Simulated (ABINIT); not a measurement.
A run of ABINIT 10.8.3 (patched build) is set up as follows.

Contents of run.abi:

```
pp_dirpath "./"
pseudos "W.upf, C.upf"

acell 5.810808251 5.810808251 5.810808251
rprim
     0.0000000000     0.7071067812     0.7071067812
     0.7071067812     0.0000000000     0.7071067812
     0.7071067812     0.7071067812     0.0000000000
ntypat 2
znucl 74 6
natom 2
typat 1 2
xred
     0.0000000000     0.0000000000     0.0000000000
     0.5000000000     0.5000000000     0.5000000000
chkprim 0
chksymtnons 0
tolsym 1.0e-6

ecut 41.0

kptopt 1
ngkpt 8 8 8
nshiftk 1
shiftk 0.0 0.0 0.0

ixc -116133

nband 13
occopt 3
tsmear 0.05 eV

nstep 100
tolvrs 1.0e-10

iomode 3
prtwf 0
prtden 0
prteig 0
prtebands 0
enunit 2
```

Potentials or basis: PseudoDojo NC SR PBEsol v0.4.1 standard.

Run with:

```bash
$ abinit run.abi > log 2>&1
```

Question: Estimate the pressure.

Answer: -0.1 GPa.

Question: Estimate the band gap on the k mesh.

Answer: None (metal or under the smearing width).

Spin-orbit coupling is left out, which matters for the levels of W.

Time and hardware: the PBEsol single point behind this (2 atoms in its input) took 19 s of wall time on one thread of Arm Neoverse V2. The host was shared with other jobs, which can slow a run.
